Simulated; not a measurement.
# LaC2: from a guess to a relaxed structure

Aim: relax a trial structure of LaC2 and see where it ends.

Method: DFT PBE, scalar-relativistic, plane waves, PAW.

## 1. The system as given

It takes space group P-3m1 (No. 164, trigonal). Conventional cell: a = 3.000 Å, b = 3.000 Å, c = 7.246 Å, α = 90.00°, β = 90.00°, γ = 120.00°. Around La (site symmetry -3m) lie 6 La at 3.00 Å and 6 C at 3.05 Å. Around C (site symmetry 3m) lie 9 C at 2.82 to 3.00 Å and 3 La at 3.05 Å.

Coordinates:

```
CELL_PARAMETERS angstrom
2.99961 0.00000 0.00000
-1.49981 2.59774 0.00000
0.00000 0.00000 7.24595
ATOMIC_POSITIONS crystal
La 0.00000 0.00000 0.00000
C 0.33333 0.66667 0.65327
C 0.66667 0.33333 0.34673
```

The cell is invented: species swapped into a database cell of ZnCo2 (P-3m1, No. 164), with La on the Zn sites and C on the Co sites. The dimensions are guesses.

## 2. The guess as it stands, on a coarse mesh

input.yaml reads:

```yaml
crystal:
  lattice:
    - [2.99961422, 0.0, 0.0]
    - [-1.49980711, 2.59774212, 0.0]
    - [0.0, 0.0, 7.24595377]
  atoms:
    - { symbol: La, position: [0.0, 0.0, 0.0] }
    - { symbol: C, position: [0.33333333, 0.66666667, 0.65327102] }
    - { symbol: C, position: [0.66666667, 0.33333333, 0.34672898] }
basis:
  ecutwfc: 420
kpoints:
  mp_grid: { grid: [6, 6, 4] }
hamiltonian:
  xc: pbe
scf:
  occupations: { method: gaussian, width: 0.1 }
  lower_state_search: "off"
output:
  forces: true
  stress: true
  eigenvalues: true
```

On the command line:

```bash
$ dft run input.yaml --threads 1 --pin off --max-ram 2048MiB --backend cpu --events-out ev --progress --plain --runs-dir out
```

The program printed, cut to the lines that bear on the results:

```text
Warning: RAYON_NUM_THREADS=1 ignored (pool sized by the plan → 1); use --threads N
[...]
Pseudopotentials: kind: paw
Pseudopotential: La, paw, valence charge 11, recommended cutoff 420 eV (normal), La.paw
Pseudopotential: C, paw, valence charge 4, recommended cutoff 420 eV (normal), C.paw
Functional definition: PBE
[...]
Crystal: 3 atoms, lattice volume = 56.462 Å³
Basis set: ecut = 420 eV, 1057 PW (Γ), exchange–correlation on 48×48×100 points (8 copies of the dense FFT grid, shifted against one another)
Bands: 14, of which v1, the nominal top of the filled ones, is band 10 counted from 1 (9 counted from 0)
Symmetry: 12 space group operations
Space group: P-3m1 (ITA 164), of the structure as read, at distance tolerance 3.8e-5 Å
k-points: 24 of 144
[...]
SCF iter   1: F=—  HF=-6741.004099 eV  |F-HF|=—  |Δ(HF+E_count)|=         —  Δρ=1.83e-2  dr2=9.46e-1  ethr=1.77e-3  ⟨swp⟩=4.1  Hψ=1497  notcnv=0
[...]
SCF iter   9: F=-6740.960245 eV  HF=-6740.960245 eV  |F-HF|=5.47e-8  |Δ(HF+E_count)|=   6.32e-9  Δρ=4.66e-6  dr2=6.02e-8  ethr=2.00e-10  ⟨swp⟩=2.5  Hψ=1244  notcnv=0
[...]
SCF converged after 9 iterations
Free energy (F): -6740.960245 eV
[...]
E sigma→0 (E₀):  -6740.946197 eV
Entropy (-TS):   -0.028096 eV (-9.365 meV/atom)
Fermi energy:    8.164136 eV
[...]
--- Forces (eV/Å), atoms counted from 1 ---
  atom   1  La    -0.00000000     0.00000000     0.00000000
  atom   2  C     -0.00000000    -0.00000000    -0.13264855
  atom   3  C      0.00000000     0.00000000     0.13264855
[...]
--- Stress (GPa, compression-positive) ---
        2.858947       0.000000       0.000000
       -0.000000       2.858947      -0.000000
        0.000000      -0.000000     -27.517962
  P = ⅓ Tr σ = -7.2667 GPa (-72.667 kbar)
--- Band table (eV; the first three rows and the last of 24) ---
  k-point 0: bands = ["-24.6941", "-8.4383", "-5.2039", "-5.2039", "-2.4340", "-0.3715", "5.5073", "8.0211", "9.2865", "9.7764", "10.1724", "10.1724", "10.6155", "10.6155"]
[...]
```

It took 2 s on 1 thread of Arm Neoverse V2, shared host; peak memory 0.38 GiB.

The probe gives pressure -7.3 GPa, largest force 0.13 eV/Å, gap on this mesh none (metal). A guess like this is first relaxed loosely on the coarse mesh.

## 3. A loose first relaxation

Changes to input.yaml since step 2:

```diff
@@ -22 +22,6 @@
   eigenvalues: true
+relax:
+  adjacent_minimum: "off"
+  f_tol: 0.04
+  max_steps: 70
+  cell: { stress_tol: 0.4 }
```

On the command line:

```bash
$ dft run input.yaml --threads 1 --pin off --max-ram 2048MiB --backend cpu --events-out ev --progress --plain --runs-dir out
```

The program printed:

```text
Warning: RAYON_NUM_THREADS=1 ignored (pool sized by the plan → 1); use --threads N
Engine: dft, aarch64-unknown-linux-gnu
Pseudopotentials: kind: paw
Pseudopotential: La, paw, valence charge 11, recommended cutoff 420 eV (normal), La.paw
Pseudopotential: C, paw, valence charge 4, recommended cutoff 420 eV (normal), C.paw
Functional definition: PBE
  parameter kappa = 0.804
  parameter beta = 0.06672455060314922
  exchange = pbe_x(kappa = kappa, mu = beta*pi^2/3)
  correlation = pbe_c(beta = beta)
Crystal: 3 atoms, lattice volume = 56.462 Å³
Basis set: ecut = 420 eV, 1057 PW (Γ), exchange–correlation on 48×48×100 points (8 copies of the dense FFT grid, shifted against one another)
Bands: 14, of which v1, the nominal top of the filled ones, is band 10 counted from 1 (9 counted from 0)
Symmetry: 12 space group operations
Space group: P-3m1 (ITA 164), of the structure as read, at distance tolerance 3.8e-5 Å
k-points: 24 of 144
Non-local potential: La, projectors of the file, l = 0: 3, l = 1: 2, l = 2: 2, l = 3: 3
Non-local potential: C, projectors of the file, l = 0: 2, l = 1: 2, l = 2: 1
PAW form: soft (Blöchl's): semilocal exchange-correlation on the pseudo side does not see the compensation charge
PAW one-centre angular grid: La, 590 points (default); XC on 64 Gauss nodes
PAW one-centre angular grid: C, 110 points (default); XC on 64 Gauss nodes
Initial density: superposition of atomic densities (neutral atoms: chi_scale 0, normalization atom), corrected by the library's trained network
Initial wavefunctions: pseudopotential atomic-orbital guess
Functional: x = pbe(κ = 0.804, μ = 0.2195149727645171), c = pbe(β = 0.06672455060314922)
SCF iter   1: F=—  HF=-6741.004099 eV  |F-HF|=—  |Δ(HF+E_count)|=         —  Δρ=1.83e-2  dr2=9.46e-1  ethr=1.77e-3  ⟨swp⟩=4.1  Hψ=1497  notcnv=0
preconditioner: auto → none  [metal: Δε(μ)=0.041 eV  Ē_g=9.438 eV  σ=0.100 eV  W_gap=0.23  n_scr=4 (ndim 8)  ℏωp=20.4 eV  f_vac=0.000  D(μ)=4.40/eV (n_scr^D=50)  sad-step TF]
SCF iter   2: F=—  HF=-6740.982582 eV  |F-HF|=—  |Δ(HF+E_count)|=   2.15e-2  Δρ=1.33e-2  dr2=4.91e-1  ethr=1.77e-3  ⟨swp⟩=2.0  Hψ=607  notcnv=0  defer=9
SCF iter   3: F=—  HF=-6740.960053 eV  |F-HF|=—  |Δ(HF+E_count)|=   2.25e-2  Δρ=4.24e-3  dr2=2.93e-2  ethr=1.77e-3  ⟨swp⟩=2.3  Hψ=487  notcnv=0  defer=9
SCF iter   4: F=—  HF=-6740.960941 eV  |F-HF|=—  |Δ(HF+E_count)|=   8.89e-4  Δρ=2.76e-3  dr2=1.97e-2  ethr=1.54e-4  ⟨swp⟩=2.9  Hψ=608  notcnv=0  defer=9
SCF iter   5: F=—  HF=-6740.960355 eV  |F-HF|=—  |Δ(HF+E_count)|=   5.86e-4  Δρ=1.20e-3  dr2=2.70e-3  ethr=1.04e-4  ⟨swp⟩=1.1  Hψ=335  notcnv=0  defer=9
SCF iter   6: F=—  HF=-6740.960263 eV  |F-HF|=—  |Δ(HF+E_count)|=   9.25e-5  Δρ=4.45e-4  dr2=4.62e-4  ethr=1.42e-5  ⟨swp⟩=1.0  Hψ=325  notcnv=0  defer=9
SCF iter   7: F=—  HF=-6740.960249 eV  |F-HF|=—  |Δ(HF+E_count)|=   1.34e-5  Δρ=7.71e-5  dr2=1.19e-5  ethr=2.43e-6  ⟨swp⟩=1.0  Hψ=325  notcnv=0  defer=9
SCF iter   8: F=—  HF=-6740.960245 eV  |F-HF|=—  |Δ(HF+E_count)|=   4.19e-6  Δρ=9.84e-6  dr2=3.81e-8  ethr=5.26e-10  ⟨swp⟩=6.6  Hψ=2023  notcnv=0
SCF iter   9: F=-6740.960245 eV  HF=-6740.960245 eV  |F-HF|=5.49e-8  |Δ(HF+E_count)|=   6.32e-9  Δρ=4.66e-6  dr2=6.04e-8  ethr=2.01e-10  ⟨swp⟩=2.5  Hψ=1235  notcnv=0
SCF 1 converged in 9 iterations: F = -6740.960245 eV  dr2 = 6.04e-8
relax step   1: F+E_penalty+E_count = -6740.96024494 eV  Δ(F+E_penalty+E_count) = +0.000e0 eV  max|allowed force component| = 1.326e-1 eV/Å  Δτ_max = 0.0000 Å  P = -7.267 GPa  Ω = 56.462 Å³  (9 SCF iters, dr2 threshold 1.00e-7 eV, accepted)
Crystal: 3 atoms, lattice volume = 54.285 Å³
Basis set: ecut = 420 eV, 1055 PW (Γ), exchange–correlation on 48×48×100 points (8 copies of the dense FFT grid, shifted against one another)
Initial density: handed on by an earlier stage of this run
Initial wavefunctions: those handed on with the density
iter 1 solved again at ethr=9.57e-4 eV; its pass at ethr=3.10e-3 eV (dr2=1.82e-1 eV) is discarded
SCF iter   1: F=—  HF=-6741.483084 eV  |F-HF|=—  |Δ(HF+E_count)|=         —  Δρ=8.78e-3  dr2=1.81e-1  ethr=9.57e-4  ⟨swp⟩=1.0  Hψ=3199  notcnv=0
preconditioner: auto → none  [metal: Δε(μ)=0.081 eV  Ē_g=9.535 eV  σ=0.100 eV  W_gap=0.41  n_scr=4 (ndim 8)  ℏωp=20.8 eV  f_vac=0.000  D(μ)=3.55/eV (n_scr^D=36)]
SCF iter   2: F=—  HF=-6741.474330 eV  |F-HF|=—  |Δ(HF+E_count)|=   8.75e-3  Δρ=7.33e-3  dr2=1.89e-1  ethr=9.54e-4  ⟨swp⟩=2.7  Hψ=532  notcnv=0
SCF iter   3: F=—  HF=-6741.464504 eV  |F-HF|=—  |Δ(HF+E_count)|=   9.83e-3  Δρ=1.86e-3  dr2=7.37e-3  ethr=9.54e-4  ⟨swp⟩=2.5  Hψ=443  notcnv=0
SCF iter   4: F=—  HF=-6741.464189 eV  |F-HF|=—  |Δ(HF+E_count)|=   3.15e-4  Δρ=7.29e-4  dr2=3.05e-4  ethr=3.88e-5  ⟨swp⟩=1.0  Hψ=393  notcnv=0
SCF iter   5: F=—  HF=-6741.464224 eV  |F-HF|=—  |Δ(HF+E_count)|=   3.45e-5  Δρ=1.45e-4  dr2=7.34e-5  ethr=1.61e-6  ⟨swp⟩=2.2  Hψ=416  notcnv=0
SCF iter   6: F=—  HF=-6741.464216 eV  |F-HF|=—  |Δ(HF+E_count)|=   7.86e-6  Δρ=3.91e-5  dr2=9.26e-7  ethr=3.86e-7  ⟨swp⟩=1.2  Hψ=352  notcnv=0
SCF iter   7: F=—  HF=-6741.464216 eV  |F-HF|=—  |Δ(HF+E_count)|=   3.60e-8  Δρ=1.47e-5  dr2=8.17e-7  ethr=1.58e-9  ⟨swp⟩=7.8  Hψ=2085  notcnv=0
SCF iter   8: F=-6741.464216 eV  HF=-6741.464216 eV  |F-HF|=7.95e-8  |Δ(HF+E_count)|=   9.45e-8  Δρ=4.73e-6  dr2=8.92e-8  ethr=1.58e-9  ⟨swp⟩=3.1  Hψ=1201  notcnv=0
SCF 2 converged in 8 iterations: F = -6741.464216 eV  dr2 = 8.92e-8
relax step   2: F+E_penalty+E_count = -6741.46421557 eV  Δ(F+E_penalty+E_count) = -5.040e-1 eV  max|allowed force component| = 5.321e-1 eV/Å  Δτ_max = 0.0089 Å  P = -7.018 GPa  Ω = 54.285 Å³  energy of the carried Pulay correction = +2.343e-3 eV  (8 SCF iters, dr2 threshold 3.00e-7 eV, accepted)
Crystal: 3 atoms, lattice volume = 52.163 Å³
Basis set: ecut = 420 eV, 1005 PW (Γ), exchange–correlation on 48×48×100 points (8 copies of the dense FFT grid, shifted against one another)
iter 1 solved again at ethr=7.91e-4 eV; its pass at ethr=3.10e-3 eV (dr2=1.50e-1 eV) is discarded
SCF iter   1: F=—  HF=-6742.050621 eV  |F-HF|=—  |Δ(HF+E_count)|=         —  Δρ=9.51e-3  dr2=1.50e-1  ethr=7.91e-4  ⟨swp⟩=1.0  Hψ=3504  notcnv=0
preconditioner: auto → none  [metal: Δε(μ)=0.017 eV  Ē_g=9.609 eV  σ=0.100 eV  W_gap=0.09  n_scr=4 (ndim 8)  ℏωp=21.2 eV  f_vac=0.000  D(μ)=3.36/eV (n_scr^D=36)]
SCF iter   2: F=—  HF=-6742.039936 eV  |F-HF|=—  |Δ(HF+E_count)|=   1.07e-2  Δρ=7.30e-3  dr2=1.66e-1  ethr=7.91e-4  ⟨swp⟩=2.6  Hψ=539  notcnv=0
SCF iter   3: F=—  HF=-6742.030061 eV  |F-HF|=—  |Δ(HF+E_count)|=   9.88e-3  Δρ=1.87e-3  dr2=6.09e-3  ethr=7.91e-4  ⟨swp⟩=2.3  Hψ=438  notcnv=0
SCF iter   4: F=—  HF=-6742.029765 eV  |F-HF|=—  |Δ(HF+E_count)|=   2.96e-4  Δρ=6.38e-4  dr2=1.36e-4  ethr=3.20e-5  ⟨swp⟩=1.3  Hψ=406  notcnv=0
SCF iter   5: F=—  HF=-6742.029810 eV  |F-HF|=—  |Δ(HF+E_count)|=   4.47e-5  Δρ=1.68e-4  dr2=7.27e-5  ethr=7.14e-7  ⟨swp⟩=2.2  Hψ=542  notcnv=0
SCF iter   6: F=—  HF=-6742.029807 eV  |F-HF|=—  |Δ(HF+E_count)|=   2.44e-6  Δρ=2.66e-5  dr2=1.13e-6  ethr=3.83e-7  ⟨swp⟩=1.0  Hψ=332  notcnv=0
SCF iter   7: F=—  HF=-6742.029808 eV  |F-HF|=—  |Δ(HF+E_count)|=   2.10e-7  Δρ=1.19e-5  dr2=5.21e-7  ethr=1.58e-9  ⟨swp⟩=7.5  Hψ=2095  notcnv=0
SCF iter   8: F=-6742.029808 eV  HF=-6742.029808 eV  |F-HF|=6.79e-8  |Δ(HF+E_count)|=   3.37e-8  Δρ=4.37e-6  dr2=7.18e-8  ethr=1.58e-9  ⟨swp⟩=4.0  Hψ=1052  notcnv=0
SCF 3 converged in 8 iterations: F = -6742.029808 eV  dr2 = 7.18e-8
relax step   3: F+E_penalty+E_count = -6742.02980751 eV  Δ(F+E_penalty+E_count) = -5.656e-1 eV  max|allowed force component| = 1.148e0 eV/Å  Δτ_max = 0.0348 Å  P = -6.401 GPa  Ω = 52.163 Å³  energy of the carried Pulay correction = +4.717e-3 eV  (8 SCF iters, dr2 threshold 3.00e-7 eV, accepted)
[... from here on, the SCF cycles and remarks between the steps are left out ...]
relax step   4: F+E_penalty+E_count = -6742.85139207 eV  Δ(F+E_penalty+E_count) = -8.216e-1 eV  max|allowed force component| = 2.526e0 eV/Å  Δτ_max = 0.0729 Å  P = -8.123 GPa  Ω = 50.798 Å³  energy of the carried Pulay correction = +6.294e-3 eV  (8 SCF iters, dr2 threshold 3.00e-7 eV, accepted)
relax step   5: F+E_penalty+E_count = -6744.26105267 eV  Δ(F+E_penalty+E_count) = -1.410e0 eV  max|allowed force component| = 4.326e0 eV/Å  Δτ_max = 0.1223 Å  P = -10.917 GPa  Ω = 48.502 Å³  energy of the carried Pulay correction = +9.039e-3 eV  (7 SCF iters, dr2 threshold 3.00e-7 eV, accepted)
relax step   6: F+E_penalty+E_count = -6746.15862455 eV  Δ(F+E_penalty+E_count) = -1.898e0 eV  max|allowed force component| = 4.765e0 eV/Å  Δτ_max = 0.1483 Å  P = -14.961 GPa  Ω = 46.187 Å³  energy of the carried Pulay correction = +1.193e-2 eV  (7 SCF iters, dr2 threshold 3.00e-7 eV, accepted)
relax step   7: F+E_penalty+E_count = -6747.78954514 eV  Δ(F+E_penalty+E_count) = -1.631e0 eV  max|allowed force component| = 3.162e0 eV/Å  Δτ_max = 0.1488 Å  P = -16.220 GPa  Ω = 43.243 Å³  energy of the carried Pulay correction = +1.581e-2 eV  (7 SCF iters, dr2 threshold 3.00e-7 eV, accepted)
relax step   8: F+E_penalty+E_count = -6748.76214275 eV  Δ(F+E_penalty+E_count) = -9.726e-1 eV  max|allowed force component| = 1.862e0 eV/Å  Δτ_max = 0.1332 Å  P = -11.278 GPa  Ω = 38.494 Å³  energy of the carried Pulay correction = +2.256e-2 eV  (7 SCF iters, dr2 threshold 3.00e-7 eV, accepted)
relax step   9: F+E_penalty+E_count = -6749.20631037 eV  Δ(F+E_penalty+E_count) = -4.442e-1 eV  max|allowed force component| = 9.842e-1 eV/Å  Δτ_max = 0.1541 Å  P = +5.611 GPa  Ω = 33.408 Å³  energy of the carried Pulay correction = +3.058e-2 eV  (7 SCF iters, dr2 threshold 3.00e-7 eV, accepted)
relax step  10: F+E_penalty+E_count = -6749.27705926 eV  Δ(F+E_penalty+E_count) = -7.075e-2 eV  max|allowed force component| = 5.210e-1 eV/Å  Δτ_max = 0.0570 Å  P = +1.629 GPa  Ω = 33.834 Å³  energy of the carried Pulay correction = +2.988e-2 eV  (6 SCF iters, dr2 threshold 3.00e-7 eV, accepted)
relax step  11: F+E_penalty+E_count = -6749.35172770 eV  Δ(F+E_penalty+E_count) = -7.467e-2 eV  max|allowed force component| = 3.962e-1 eV/Å  Δτ_max = 0.0834 Å  P = +1.301 GPa  Ω = 33.704 Å³  energy of the carried Pulay correction = +3.009e-2 eV  (6 SCF iters, dr2 threshold 3.00e-7 eV, accepted)
relax step  12: F+E_penalty+E_count = -6749.35353947 eV  Δ(F+E_penalty+E_count) = -1.812e-3 eV  max|allowed force component| = 2.490e-1 eV/Å  Δτ_max = 0.1974 Å  P = +6.797 GPa  Ω = 33.318 Å³  energy of the carried Pulay correction = +3.074e-2 eV  (7 SCF iters, dr2 threshold 3.00e-7 eV, accepted)
relax step  13: F+E_penalty+E_count = -6749.32186796 eV  Δ(F+E_penalty+E_count) = +3.167e-2 eV  max|allowed force component| = 4.244e-1 eV/Å  Δτ_max = 0.1190 Å  P = +2.871 GPa  Ω = 33.467 Å³  energy of the carried Pulay correction = +3.049e-2 eV  (6 SCF iters, dr2 threshold 3.00e-7 eV, rejected (line search))
relax step  14: F+E_penalty+E_count = -6749.42105141 eV  Δ(F+E_penalty+E_count) = -6.751e-2 eV  max|allowed force component| = 1.186e-1 eV/Å  Δτ_max = 0.0179 Å  P = -1.361 GPa  Ω = 34.438 Å³  energy of the carried Pulay correction = +2.889e-2 eV  (9 SCF iters, accepted)
relax step  15: F+E_penalty+E_count = -6749.42598519 eV  Δ(F+E_penalty+E_count) = -4.934e-3 eV  max|allowed force component| = 1.916e-2 eV/Å  Δτ_max = 0.0273 Å  P = +0.047 GPa  Ω = 34.030 Å³  energy of the carried Pulay correction = +2.956e-2 eV  (6 SCF iters, dr2 threshold 3.00e-7 eV, accepted)
Basis set: ecut = 420 eV, 651 PW (Γ), exchange–correlation on 48×48×60 points (8 copies of the dense FFT grid, shifted against one another)
Initial wavefunctions: pseudopotential atomic-orbital guess (no wavefunctions were taken with the density)
iter 1 solved again at ethr=1.05e-7 eV; its pass at ethr=3.10e-3 eV (dr2=1.99e-5 eV) is discarded
SCF iter   1: F=—  HF=-6749.420740 eV  |F-HF|=—  |Δ(HF+E_count)|=         —  Δρ=4.79e-4  dr2=1.07e-5  ethr=1.05e-7  ⟨swp⟩=3.0  Hψ=2738  notcnv=0
preconditioner: auto → none  [metal: Δε(μ)=0.043 eV  Ē_g=12.564 eV  σ=0.100 eV  W_gap=0.24  n_scr=8 (ndim 8)  ℏωp=26.2 eV  f_vac=0.000  D(μ)=2.01/eV (n_scr^D=22)]
SCF iter   2: F=—  HF=-6749.420801 eV  |F-HF|=—  |Δ(HF+E_count)|=   6.07e-5  Δρ=2.52e-4  dr2=7.83e-6  ethr=5.62e-8  ⟨swp⟩=2.0  Hψ=477  notcnv=0
SCF iter   3: F=—  HF=-6749.420812 eV  |F-HF|=—  |Δ(HF+E_count)|=   1.09e-5  Δρ=1.62e-4  dr2=1.01e-5  ethr=4.12e-8  ⟨swp⟩=2.0  Hψ=486  notcnv=0
SCF iter   4: F=—  HF=-6749.420814 eV  |F-HF|=—  |Δ(HF+E_count)|=   2.27e-6  Δρ=1.73e-5  dr2=2.95e-8  ethr=4.12e-8  ⟨swp⟩=2.6  Hψ=473  notcnv=0
SCF iter   5: F=—  HF=-6749.420813 eV  |F-HF|=—  |Δ(HF+E_count)|=   8.82e-7  Δρ=2.27e-6  dr2=4.88e-10  ethr=1.01e-11  ⟨swp⟩=3.2  Hψ=1433  notcnv=0
SCF iter   6: F=-6749.420813 eV  HF=-6749.420813 eV  |F-HF|=3.64e-12  |Δ(HF+E_count)|=  5.13e-10  Δρ=3.00e-7  dr2=1.11e-11  ethr=2.57e-12  ⟨swp⟩=2.8  Hψ=1074  notcnv=0
SCF 16 converged in 6 iterations: F = -6749.420813 eV  dr2 = 1.11e-11
relax step  16: F+E_penalty+E_count = -6749.42081311 eV  Δ(F+E_penalty+E_count) = +5.172e-3 eV  max|allowed force component| = 1.913e-2 eV/Å  Δτ_max = 0.0000 Å  P = -0.087 GPa  Ω = 34.030 Å³  stress off target by 1.43e-1 GPa  SCF on the basis re-selected at this cell (its energy is not comparable with the rows above)  (6 SCF iters)
basis re-selected at this cell: Δ(F+E_penalty+E_count) = +5.172e-3 eV, ΔP = -0.134 GPa vs the last step (what re-selecting the basis moved, of the pressure what is left beyond the Pulay correction that the steps carried, after the strain that the cell walked since its last selection, with what the two solves' SCF thresholds leave and, on support functions, any second-order correction that the steps lacked; it is no measure of the basis error at this ecutwfc). The dense FFT grid was sized anew with the basis: this SCF ran on 24×24×30 points, the steps before it on 24×24×50, so part of this shift can come from that change (see relax.cell in the input reference). This SCF's stress stands 1.43e-1 GPa from its target on what of the cell is left free (relax.cell.stress_tol is 4.00e-1 GPa) and its largest allowed force component is 1.91e-2 eV/Å (relax.f_tol is 4.00e-2 eV/Å): within both
SCF converged after 6 iterations
Free energy (F): -6749.420813 eV
Harris-Foulkes:  -6749.420813 eV  (|F-HF|=3.64e-12)
Internal energy: -6749.410762 eV  (E = F + TS)
E sigma→0 (E₀):  -6749.415787 eV
Entropy (-TS):   -0.010051 eV (-3.350 meV/atom)
Fermi energy:    17.435912 eV
--- Per-component energies (eV) ---
  E_band       = 95.336971
  E_kinetic    = 373.103110
  E_local      = -218.806773  (includes V_loc(G=0)·N_el)
  E_nonlocal   = 150.408098
  E_hartree    = 68.707673
  E_xc         = -237.256096
  E_vxc        = -269.568133  (∫ρ·V_xc dr)
  E_paw        = -5615.886904  (= ΣΔE_a)
  E_vpaw       = -77.214689  (= ΣTr[D̂ρ^β])
  E_aug_tail   = 0.000010  (compensation charges beyond the density's cutoff)
  E_ewald      = -1269.679879
  E_smearing   = -0.010051  (= −TS)
  E_closure    = -0.000000  (closes the sum)
  Σ components = -6749.420813   (vs F -6749.420813, Δ=0.00e0)
--- Forces (eV/Å), atoms counted from 1 ---
  atom   1  La     0.00000000     0.00000000     0.00000000
  atom   2  C      0.00000000     0.00000000     0.01912851
  atom   3  C      0.00000000    -0.00000000    -0.01912851
  max |Σ_I F_I| component: 3.47e-18 eV/Å
--- Stress (GPa, compression-positive) ---
       -0.059385       0.000000       0.000000
       -0.000000      -0.059385       0.000000
        0.000000       0.000000      -0.142739
  P = ⅓ Tr σ = -0.0872 GPa (-0.872 kbar)
--- Band table (eV; the first three rows and the last of 24) ---
  k-point 0: bands = ["-15.4281", "0.2369", "0.5936", "3.8823", "3.8823", "12.9345", "12.9345", "13.7723", "16.5603", "16.6937", "19.7379", "19.7379", "19.8442", "20.3506"]
  k-point 1: bands = ["-15.4049", "-1.5054", "3.0244", "3.8999", "3.8999", "12.4606", "12.9856", "12.9856", "16.8930", "16.9490", "18.9868", "19.5362", "19.5362", "20.0170"]
  k-point 2: bands = ["-15.3814", "-2.1974", "3.9178", "3.9178", "4.6786", "10.9922", "13.0377", "13.0377", "17.2356", "17.4580", "18.1149", "19.2941", "19.2941", "19.6422"]
  k-point 23: bands = ["-13.9835", "-0.1241", "-0.1241", "1.3419", "4.4925", "4.4925", "10.2919", "15.4943", "15.4943", "19.8685", "19.9127", "19.9127", "20.1185", "20.1185"]
--- Relaxed structure (15 steps of the walk, 14 accepted, 1 SCFs on fresh bases) ---
  F+E_penalty+E_count = -6749.42081311 eV   max|allowed force component| = 1.913e-2 eV/Å   (the final SCF, on the basis selected at the relaxed cell)
  cell:  # Å, volume = 34.0298 Å³
    - [3.026445558605053, -1.0039119667090431e-34, 1.0039119667090431e-34]
    - [-1.5132227793025266, 2.620978736922562, -2.2889347591435163e-33]
    - [2.4250784137252476e-34, -6.244576915342512e-33, 4.290055979058686]
  atoms:
    - { symbol: La, position: [1.0318467607799064e-33, 3.1006929829827278e-34, 1.2768310193818653e-18] }
    - { symbol: C, position: [0.3333333333333333, 0.6666666666666666, 0.49926186032458375] }
    - { symbol: C, position: [0.6666666666666666, 0.3333333333333333, 0.5007381396754164] }
```

Wall time 35 s (1 thread of Arm Neoverse V2, shared host); peak memory 0.4 GiB.

The steps of the relaxation:

```csv
step,energy from step 1 (eV/cell),largest force component (eV/Å),pressure (GPa),volume (Å³)
1,0.0000,0.1326,-7.27,56.46
2,-0.5040,0.5321,-7.02,54.28
3,-1.0696,1.1479,-6.40,52.16
4,-1.8911,2.5259,-8.12,50.80
5,-3.3008,4.3256,-10.92,48.50
6,-5.1984,4.7651,-14.96,46.19
7,-6.8293,3.1624,-16.22,43.24
8,-7.8019,1.8622,-11.28,38.49
9,-8.2461,0.9841,5.61,33.41
10,-8.3168,0.5210,1.63,33.83
11,-8.3915,0.3962,1.30,33.70
12,-8.3933,0.2490,6.80,33.32
13,-8.3616,0.4244,2.87,33.47
14,-8.4608,0.1186,-1.36,34.44
15,-8.4657,0.0192,0.05,34.03
16,-8.4606,0.0191,-0.09,34.03
```

Step 1 is the start. Step 16 repeats the geometry before it on a plane-wave basis chosen anew for that cell, so its energy need not be comparable with the rows above. Step 13 was tried and not accepted.

|  | before | after | change |
| --- | --- | --- | --- |
| a (Å) | 3.000 | 3.026 | +0.9 % |
| b (Å) | 3.000 | 3.026 | +0.9 % |
| c (Å) | 7.246 | 4.290 | -40.8 % |
| volume (Å³/atom) | 18.82 | 11.34 | -39.7 % |
| shortest distance (Å) | 2.817 | 1.747 | -38.0 % |
| space group (0.01 Å) | P-3m1 | P6/mmm | changed |

The run keeps the 12 symmetry operations of the start, so it could not have lowered the symmetry.

(Continued in part 2 of 2.)
